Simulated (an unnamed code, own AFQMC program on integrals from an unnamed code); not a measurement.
# WB (doublet): quantum Monte Carlo beside coupled cluster at distance W1–B2 = 1.852 Å, def2-SVP

Aim: compute WB (doublet) with auxiliary-field quantum Monte Carlo on the same integrals as coupled cluster, and set the energies side by side.

Program: unnamed code, Gaussian basis, and an in-house AFQMC program on its integrals; all values are calculated. Level of theory: def2-SVP, frozen cores. These are calculated values, not measurements.

The runs, in order: PBE (unrestricted); r2SCAN (unrestricted); PBE0 (unrestricted); B3LYP (unrestricted); wB97M-V (unrestricted); B2PLYP (unrestricted); CCSD(T) on UHF; CCSDT(Q) on UHF; Phaseless AFQMC, CISD trial on UHF; Phaseless AFQMC, single-determinant trial on UHF; CCSD(T) on ROHF; CCSDT(Q) on ROHF.

15 further runs of the same task are left out: 1 for a known fault of the program, 14 that didn't finish. Runs told in other sessions of the task aren't counted.

## 1. What is computed

The geometry derives from a PBE0/def2-TZVP stationary point (not a proven minimum). One bond is set to the value named and the two fragments are kept rigid. No spin-orbit coupling is included. Elements past krypton take def2 core potentials.

2 atoms, charge 0, spin multiplicity 2.

Atoms are counted from 1 here; the program's logs count them from 0.

Bond lengths: W1–B2 1.852 Å.

Geometry (Å):

```
W     0.0000    0.0000    0.0000
B     0.0000    0.0000    1.8519
```

## 2. PBE (unrestricted)

Input file in.yaml:

```yaml
crystal:
  periodic: [false, false, false]
  atoms:
    - {symbol: W, position_ang: [0.000000, 0.000000, 0.000000]}
    - {symbol: B, position_ang: [0.000000, 0.000000, 1.851934]}
basis:
  gaussian: {orbitals: def2-SVP}
magnetization: {spin_polarized: true, initial_magnetization: 1}
hamiltonian: {xc: {name: PBE}}
output: {orbitals: {seedname: orbitals}}
```

On the command line:

```
$ dft run in.yaml --threads 1 --pin off --events-out ev --progress --plain --max-ram 1382MiB
```

Output:

```text
Functional definition: PBE
  name "PBE"
  cite "Perdew, Burke & Ernzerhof, Phys. Rev. Lett. 77, 3865 (1996) doi:10.1103/PhysRevLett.77.3865"
  parent pbe
  parameter kappa = 0.804
  parameter beta = 0.06672455060314922
  exchange = pbe_x(kappa = kappa, mu = beta*pi^2/3)
  correlation = pbe_c(beta = beta)
461 factors; their error is unknown
mean field evaluation 1: about -2483.3923 eV, gradient 4.1e1 eV
mean field evaluation 2: about -2403.9742 eV, gradient 9.0e1 eV
mean field evaluation 4: about -2478.4141 eV, gradient 4.6e1 eV
mean field evaluation 8: about -2493.8424 eV, gradient 3.7e0 eV
mean field evaluation 16: about -2493.9099 eV, gradient 9.1e-3 eV
mean field evaluation 32: about -2493.9059 eV, gradient 8.7e-1 eV
mean field evaluation 64: about -2443.0118 eV, gradient 8.4e1 eV
mean field evaluation 96: about -2493.9502 eV, gradient 7.8e-1 eV
mean field evaluation 128: about -2483.8437 eV, gradient 3.7e1 eV
mean field evaluation 160: about -2493.9559 eV, gradient 5.1e-6 eV
mean field evaluation 192: about -2484.3732 eV, gradient 3.5e1 eV
mean field evaluation 224: about -2493.9099 eV, gradient 8.7e-6 eV
mean field evaluation 256: about -2461.7163 eV, gradient 6.7e1 eV
mean field evaluation 288: about -2493.9768 eV, gradient 1.0e0 eV
mean field evaluation 320: about -2493.3040 eV, gradient 2.8e0 eV
mean field evaluation 352: about -2493.5275 eV, gradient 7.5e-1 eV
mean field evaluation 384: about -2490.3582 eV, gradient 1.6e1 eV
mean field evaluation 416: about -2493.0934 eV, gradient 1.3e0 eV
mean field evaluation 448: about -2493.4292 eV, gradient 1.3e0 eV
mean field -2493.95636841 eV, -91.6512060746 hartree, gradient 2.5e-6 eV, S^2 1.852548; 28 other end points of the search recorded, 0 dependent functions left out
reference -2493.95639961 eV, -91.6512072212 hartree; 10, 9 occupied and 36, 37 virtual orbitals, 461 factors
Total energy: -2493.95639961 eV, -91.6512072212 hartree
```

Run time: 58 s. Hardware: 1 thread of Intel Xeon Platinum 8259CL at 2.50GHz (Skylake/Cascade Lake), shared host.

From the report: ⟨S²⟩ of the determinant 1.853 (pure doublet: 0.75). The determinant of PBE (⟨S²⟩ 1.85) is far from a pure spin state, so its energy mixes those of several spin states; that is harmless only where they are near-degenerate.

## 3. r2SCAN (unrestricted)

Changes to in.yaml since step 2:

```diff
@@ -8,3 +8,2 @@
 magnetization: {spin_polarized: true, initial_magnetization: 1}
-hamiltonian: {xc: {name: PBE}}
-output: {orbitals: {seedname: orbitals}}
+hamiltonian: {xc: {name: r2SCAN}}
```

Launched as before.

Output, cut to the lines that bear on the results:

```text
Functional definition: r2SCAN
  name "r2SCAN"
  cite "Furness, Kaplan, Ning, Perdew & Sun, J. Phys. Chem. Lett. 11, 8208 (2020) doi:10.1021/acs.jpclett.0c02405"
  cite "Furness, Kaplan, Ning, Perdew & Sun, J. Phys. Chem. Lett. 11, 9248 (2020) doi:10.1021/acs.jpclett.0c03077"
  parent r2scan
[...]
461 factors; their error is unknown
[...]
mean field -2494.45913238 eV, -91.6696823100 hartree, gradient 4.1e-6 eV, S^2 2.107292; 33 other end points of the search recorded, 0 dependent functions left out
reference -2494.45914946 eV, -91.6696829376 hartree; 10, 9 occupied and 36, 37 virtual orbitals, 461 factors
Total energy: -2494.45914946 eV, -91.6696829376 hartree
```

Wall time 1.7 min (1 thread of Intel Xeon Platinum 8259CL at 2.50GHz (Skylake/Cascade Lake), shared host).

From the report: ⟨S²⟩ of the determinant 2.107 (pure doublet: 0.75). The determinant of r2SCAN (⟨S²⟩ 2.11) is far from a pure spin state, so its energy mixes those of several spin states; that is harmless only where they are near-degenerate.

## 4. PBE0 (unrestricted)

Changes to in.yaml since step 3:

```diff
@@ -8,2 +8,3 @@
 magnetization: {spin_polarized: true, initial_magnetization: 1}
-hamiltonian: {xc: {name: r2SCAN}}
+hamiltonian: {xc: {name: PBE0}}
+output: {orbitals: {seedname: orbitals}}
```

Launched as before.

Output, cut to the lines that bear on the results:

```text
Functional definition: PBE0
  name "PBE0"
  cite "Adamo & Barone, J. Chem. Phys. 110, 6158 (1999) doi:10.1063/1.478522"
  cite "Perdew, Burke & Ernzerhof, Phys. Rev. Lett. 77, 3865 (1996) doi:10.1103/PhysRevLett.77.3865"
  parent pbe
[...]
463 factors; integrals over basis functions are off by at most 7.9e-4 eV
[...]
mean field -2492.53700637 eV, -91.5990454817 hartree, gradient 1.7e-6 eV, S^2 1.857739; 22 other end points of the search recorded, 0 dependent functions left out
reference -2492.53702961 eV, -91.5990463359 hartree; 10, 9 occupied and 36, 37 virtual orbitals, 463 factors
Total energy: -2492.53702961 eV, -91.5990463359 hartree
```

Run time: 61 s. Hardware: 1 thread of Intel Xeon Platinum 8259CL at 2.50GHz (Skylake/Cascade Lake), shared host.

From the report: ⟨S²⟩ of the determinant 1.858 (pure doublet: 0.75). The determinant of PBE0 (⟨S²⟩ 1.86) is far from a pure spin state, so its energy mixes those of several spin states; that is harmless only where they are near-degenerate.

## 5. B3LYP (unrestricted)

Changes to in.yaml since step 4:

```diff
@@ -8,3 +8,2 @@
 magnetization: {spin_polarized: true, initial_magnetization: 1}
-hamiltonian: {xc: {name: PBE0}}
-output: {orbitals: {seedname: orbitals}}
+hamiltonian: {xc: {name: B3LYP}}
```

Launched as before.

Output, cut to the lines that bear on the results:

```text
Functional definition: B3LYP
  name "B3LYP"
  cite "Stephens, Devlin, Chabalowski & Frisch, J. Phys. Chem. 98, 11623 (1994) doi:10.1021/j100096a001"
  cite "Becke, Phys. Rev. A 38, 3098 (1988) doi:10.1103/PhysRevA.38.3098"
  cite "Lee, Yang & Parr, Phys. Rev. B 37, 785 (1988) doi:10.1103/PhysRevB.37.785"
  cite "Vosko, Wilk & Nusair, Can. J. Phys. 58, 1200 (1980) doi:10.1139/p80-159"
[...]
463 factors; integrals over basis functions are off by at most 7.9e-4 eV
[...]
mean field -2494.56876765 eV, -91.6737113315 hartree, gradient 7.2e-6 eV, S^2 1.802408; 15 other end points of the search recorded, 0 dependent functions left out
reference -2494.56894382 eV, -91.6737178059 hartree; 10, 9 occupied and 36, 37 virtual orbitals, 463 factors
Total energy: -2494.56894382 eV, -91.6737178059 hartree
```

Wall time 43 s (1 thread of Intel Xeon Platinum 8259CL at 2.50GHz (Skylake/Cascade Lake), shared host).

From the report: ⟨S²⟩ of the determinant 1.802 (pure doublet: 0.75). The determinant of B3LYP (⟨S²⟩ 1.80) is far from a pure spin state, so its energy mixes those of several spin states; that is harmless only where they are near-degenerate.

## 6. wB97M-V (unrestricted)

Changes to in.yaml since step 5:

```diff
@@ -8,2 +8,3 @@
 magnetization: {spin_polarized: true, initial_magnetization: 1}
-hamiltonian: {xc: {name: B3LYP}}
+hamiltonian: {xc: {name: wB97M-V}}
+output: {orbitals: {seedname: orbitals}}
```

Launched as before.

Output, cut to the lines that bear on the results:

```text
Functional definition: wB97M-V
  name "wB97M-V"
  cite "Mardirossian & Head-Gordon, J. Chem. Phys. 144, 214110 (2016) doi:10.1063/1.4952647"
  cite "Becke, J. Chem. Phys. 107, 8554 (1997) doi:10.1063/1.475007"
  cite "Vydrov & Van Voorhis, J. Chem. Phys. 133, 244103 (2010) doi:10.1063/1.3521275"
  # Of w^i u^j: cxij and so on, Table III.
[...]
  gx(w, u) = 1 - cx + cx01*u + cx10*w
  gss(w, u) = css00 + css04*u^4 + css10*w + css20*w^2 + css43*w^4*u^3
  gos(w, u) = cos00 + cos10*w + (cos20 + cos21*u)*w^2 + (cos60 + cos61*u)*w^6
[...]
      + integral(e_c_pw_mod_opposite_spin*gos(b97_w_opposite, b97_u_opposite)) + vv10(b, c)
476 factors; their error is unknown
121 factors; integrals over basis functions are off by at most 8.0e-4 eV
[...]
mean field -2490.60317228 eV, -91.5279783899 hartree, gradient 6.3e-6 eV, S^2 1.540133; 12 other end points of the search recorded, 0 dependent functions left out
reference -2490.60320609 eV, -91.5279796321 hartree; 10, 9 occupied and 36, 37 virtual orbitals, 476 factors
Total energy: -2490.60320609 eV, -91.5279796321 hartree
```

Wall time 2.2 min (1 thread of Intel Xeon Platinum 8259CL at 2.50GHz (Skylake/Cascade Lake), shared host); peak memory 0.26 GiB.

From the report: ⟨S²⟩ of the determinant 1.540 (pure doublet: 0.75). The determinant of wB97M-V (⟨S²⟩ 1.54) is far from a pure spin state, so its energy mixes those of several spin states; that is harmless only where they are near-degenerate.

## 7. B2PLYP (unrestricted)

Changes to in.yaml since step 6:

```diff
@@ -8,3 +8,3 @@
 magnetization: {spin_polarized: true, initial_magnetization: 1}
-hamiltonian: {xc: {name: wB97M-V}}
-output: {orbitals: {seedname: orbitals}}
+hamiltonian: {xc: {name: B2PLYP}}
+correlation: {electrons: outside_noble_gas}
```

Same command.

Output, cut to the lines that bear on the results:

```text
Functional definition: B2PLYP
  name "B2PLYP"
  cite "Grimme, J. Chem. Phys. 124, 034108 (2006) doi:10.1063/1.2148954"
  cite "Becke, Phys. Rev. A 38, 3098 (1988) doi:10.1103/PhysRevA.38.3098"
  cite "Lee, Yang & Parr, Phys. Rev. B 37, 785 (1988) doi:10.1103/PhysRevB.37.785"
[...]
463 factors; integrals over basis functions are off by at most 7.9e-4 eV
[...]
mean field -2485.36838651 eV, -91.3356035611 hartree, gradient 4.5e-6 eV, S^2 1.944470; 20 other end points of the search recorded, 0 dependent functions left out
5 core orbitals not correlated: weight in the atoms' cores, before any rotation towards them, 0.998 or more for the frozen orbitals, at most 0.001 for the correlated occupied ones
reference -2485.36849771 eV, -91.3356076475 hartree; 5, 4 occupied and 36, 37 virtual orbitals, 463 factors
second order -7.82613015 eV of doubles, -0.00000000 eV of singles
Total energy: -2487.48155285 eV, -91.4132609916 hartree
```

Wall time 68 s (1 thread of Intel Xeon Platinum 8259CL at 2.50GHz (Skylake/Cascade Lake), shared host).

From the report: ⟨S²⟩ of the determinant 1.944 (pure doublet: 0.75). The determinant of B2PLYP (⟨S²⟩ 1.94) is far from a pure spin state, so its energy mixes those of several spin states; that is harmless only where they are near-degenerate.

## 8. CCSD(T) on UHF

Changes to in.yaml since step 7:

```diff
@@ -8,3 +8,2 @@
 magnetization: {spin_polarized: true, initial_magnetization: 1}
-hamiltonian: {xc: {name: B2PLYP}}
-correlation: {electrons: outside_noble_gas}
+correlation: {method: ccsd_t, electrons: outside_noble_gas, hamiltonian_folder: ham}
```

The command is unchanged.

Output, cut to the lines that bear on the results:

```text
Functional definition: HF
  name "HF"
  cite "Fock, Z. Phys. 61, 126 (1930) doi:10.1007/BF01340294"
  parent pbe
[...]
463 factors; integrals over basis functions are off by at most 7.9e-4 eV
[...]
mean field -2471.41565330 eV, -90.8228500732 hartree, gradient 1.6e-6 eV, S^2 2.903375; 49 other end points of the search recorded, 0 dependent functions left out
determinant -2471.41565330 eV, -90.8228500732 hartree, with singles and doubles -2476.73288634 eV, -91.0182547831 hartree
determinant -2471.41245706 eV, -90.8227326135 hartree, with singles and doubles -2476.76317603 eV, -91.0193679088 hartree
determinant -2471.40771538 eV, -90.8225583599 hartree, with singles and doubles -2476.81629896 eV, -91.0213201404 hartree
determinant -2471.36514791 eV, -90.8209940342 hartree, with singles and doubles -2476.36293288 eV, -91.0046592441 hartree
[...]
determinant -2470.77032248 eV, -90.7991346030 hartree, with singles and doubles -2476.72069310 eV, -91.0178066899 hartree
determinant -2470.67142630 eV, -90.7955002355 hartree, with singles and doubles -2476.67516669 eV, -91.0161336252 hartree
determinant -2470.63116960 eV, -90.7940208289 hartree, with singles and doubles -2476.72661497 eV, -91.0180243144 hartree
determinant -2469.77873722 eV, -90.7626945167 hartree, with singles and doubles -2476.37574099 eV, -91.0051299338 hartree
5 core orbitals not correlated: weight in the atoms' cores, before any rotation towards them, 0.997 or more for the frozen orbitals, at most 0.002 for the correlated occupied ones
reference -2471.40771538 eV, -90.8225583599 hartree; 5, 4 occupied and 36, 37 virtual orbitals, 463 factors
second order -4.47543630 eV of doubles, -0.00000000 eV of singles
cycle   1  -5.43457074 eV  change   -1.1e-6 eV  update   5.1e-6
perturbative correction -0.33294728 eV, -0.0122355869 hartree
Total energy: -2477.17523340 eV, -91.0345107379 hartree
```

Run time: 78 s. Hardware: 1 thread of Intel Xeon Platinum 8259CL at 2.50GHz (Skylake/Cascade Lake), shared host.

From the report: ⟨S²⟩ of the determinant 2.700 (pure doublet: 0.75); correlation -5.7675 eV; T1 0.110; largest double amplitude 0.08. The determinant of CCSD(T) (⟨S²⟩ 2.70) is far from a pure spin state, so its energy mixes those of several spin states; high orders of coupled cluster remove much of that, low ones don't.

This run also writes the integrals to the folder ham.

## 9. CCSDT(Q) on UHF

Changes to in.yaml since step 8:

```diff
@@ -8,2 +8,2 @@
 magnetization: {spin_polarized: true, initial_magnetization: 1}
-correlation: {method: ccsd_t, electrons: outside_noble_gas, hamiltonian_folder: ham}
+correlation: {method: ccsdt_q, electrons: outside_noble_gas}
```

Same command.

Output, cut to the lines that bear on the results:

```text
Functional definition: HF
  name "HF"
  cite "Fock, Z. Phys. 61, 126 (1930) doi:10.1007/BF01340294"
  parent pbe
[...]
834 factors; integrals over basis functions are off by at most 1.4e-7 eV
[...]
mean field -2471.41567049 eV, -90.8228507047 hartree, gradient 2.0e-6 eV, S^2 2.903373; 49 other end points of the search recorded, 0 dependent functions left out
determinant -2471.41567049 eV, -90.8228507047 hartree, with singles and doubles -2476.73289834 eV, -91.0182552242 hartree
determinant -2471.41247425 eV, -90.8227332451 hartree, with singles and doubles -2476.76318749 eV, -91.0193683299 hartree
determinant -2471.40773254 eV, -90.8225589906 hartree, with singles and doubles -2476.81630990 eV, -91.0213205425 hartree
determinant -2471.36516494 eV, -90.8209946602 hartree, with singles and doubles -2476.36294250 eV, -91.0046595977 hartree
[...]
determinant -2470.77034382 eV, -90.7991353871 hartree, with singles and doubles -2476.72070827 eV, -91.0178072473 hartree
determinant -2470.67144850 eV, -90.7955010513 hartree, with singles and doubles -2476.67523868 eV, -91.0161362707 hartree
determinant -2470.63119125 eV, -90.7940216244 hartree, with singles and doubles -2476.72662999 eV, -91.0180248664 hartree
determinant -2469.77876047 eV, -90.7626953709 hartree, with singles and doubles -2476.37575862 eV, -91.0051305817 hartree
5 core orbitals not correlated: weight in the atoms' cores, before any rotation towards them, 0.997 or more for the frozen orbitals, at most 0.002 for the correlated occupied ones
reference -2471.40773254 eV, -90.8225589906 hartree; 5, 4 occupied and 36, 37 virtual orbitals, 834 factors
second order -4.47544197 eV of doubles, -0.00000000 eV of singles
cycle   1  -4.54015917 eV  change   -6.5e-2 eV  update   1.5e-1
[...]
cycle  45  -5.86365864 eV  change   -3.5e-7 eV  update   1.8e-7
perturbative correction -0.06888831 eV, -0.0025315988 hartree
Total energy: -2477.34027950 eV, -91.0405760699 hartree
```

Wall time 2.7 min (1 thread of Intel Xeon Platinum 8259CL at 2.50GHz (Skylake/Cascade Lake), shared host); peak memory 0.33 GiB.

From the report: ⟨S²⟩ of the determinant 2.700 (pure doublet: 0.75); correlation -5.9325 eV; T1 0.121; largest double amplitude 0.11. The determinant of CCSDT(Q) (⟨S²⟩ 2.70) is far from a pure spin state, so its energy mixes those of several spin states; high orders of coupled cluster remove much of that, low ones don't.

## 10. Phaseless AFQMC, CISD trial on UHF

It reads the integrals that the CCSD(T) run on this determinant wrote.

On the command line:

```
$ afqmc ham --method phaseless --trial cisd --walkers 60 --populations 1 --least-time 40 --time-step 0.005 --steps-per-block 50 --equilibration-blocks 40 --max-blocks 300 --target-error 0.00036 --factor-cut 1e-05 --start spin_pure --seed 451 --release-times 0.24,0.6,1.2,2,3,4.2 --release-step 0.04 --release-every 4 --taylor-order 6
```

Output:

```text
orbitals 41  electrons 5 4  factors 339 of 463
reference energy -90.82255836 Eh
CCSD correlation -0.19971672 Eh in 21 cycles, weight of the determinant in the CISD state 0.6852
energy of the start -90.968896 Eh
 block  time / (1/Eh)  mean weight  energy / Eh
     1     0.250  1.0013  -90.987697
     2     0.500  1.0010  -91.003946
     3     0.750  0.9993  -91.006895
     4     1.000  0.9997  -91.004949
     5     1.250  0.9972  -91.013499
     6     1.500  1.0016  -91.023798
     7     1.750  1.0002  -91.023296
     8     2.000  0.9997  -91.031710
     9     2.250  1.0012  -91.022223
    10     2.500  0.9982  -91.023525
    17     4.250  1.0007  -91.047045
    25     6.250  1.0009  -91.043538
    33     8.250  1.0012  -91.040428
    41    10.250  0.9998  -91.038415
    49    12.250  1.0012  -91.028372
    57    14.250  1.0004  -91.031778
    65    16.250  1.0008  -91.066150
    73    18.250  1.0003  -91.031292
    81    20.250  0.9980  -91.044140
    89    22.250  1.0014  -91.038392
    97    24.250  1.0004  -91.037879
   105    26.250  1.0035  -91.056362
   113    28.250  1.0008  -91.040304
   121    30.250  1.0004  -91.021244
   129    32.250  1.0000  -91.027467
   137    34.250  1.0002  -91.023041
   145    36.250  1.0006  -91.028007
   153    38.250  1.0006  -91.023899
   161    40.250  1.0034  -91.023186
   169    42.250  1.0020  -91.038202
   177    44.250  0.9980  -91.036688
   185    46.250  1.0012  -91.038225
   193    48.250  0.9982  -91.026185
   201    50.250  0.9988  -91.027027
   209    52.250  0.9986  -91.018160
   217    54.250  1.0018  -91.029766
   225    56.250  1.0006  -91.026144
   233    58.250  1.0007  -91.025572
   241    60.250  0.9988  -91.025435
   249    62.250  0.9975  -91.033413
   257    64.250  1.0010  -91.033982
   265    66.250  0.9994  -91.041590
   273    68.250  0.9983  -91.021743
   281    70.250  1.0009  -91.031888
   289    72.250  1.0013  -91.025677
   297    74.250  0.9973  -91.024435
   305    76.250  0.9977  -91.025247
   313    78.250  1.0024  -91.019966
   321    80.250  0.9999  -91.032355
   329    82.250  0.9958  -91.034438
   337    84.250  1.0003  -91.025444
blocks merged  error / Eh  count
     1  0.000639  300
     2  0.000784  150
     4  0.000940  75
     8  0.001120  37
    16  0.001194  18
    32  0.001502  9
released: time / (1/Eh)  energy / Eh  error  mean overlap
  0.24  -91.034372  0.001713  0.9955
  0.60  -91.035313  0.001960  0.9911
  1.20  -91.036066  0.001882  1.0107
  2.00  -91.038883  0.002185  0.9981
  3.00  -91.042927  0.003520  0.9569
  4.20  -91.035814  0.004468  0.9726
energy -91.032189 +/- 0.001194 Eh
```

Energy -2477.1121 ± 0.0325 eV. The run doesn't count as converged. Caveats: constraint bias not in the error; error above the target. The error still grows with block length (0.0305 to 0.0409 eV), so the bar may be too small.

[end of part 1 of 2]
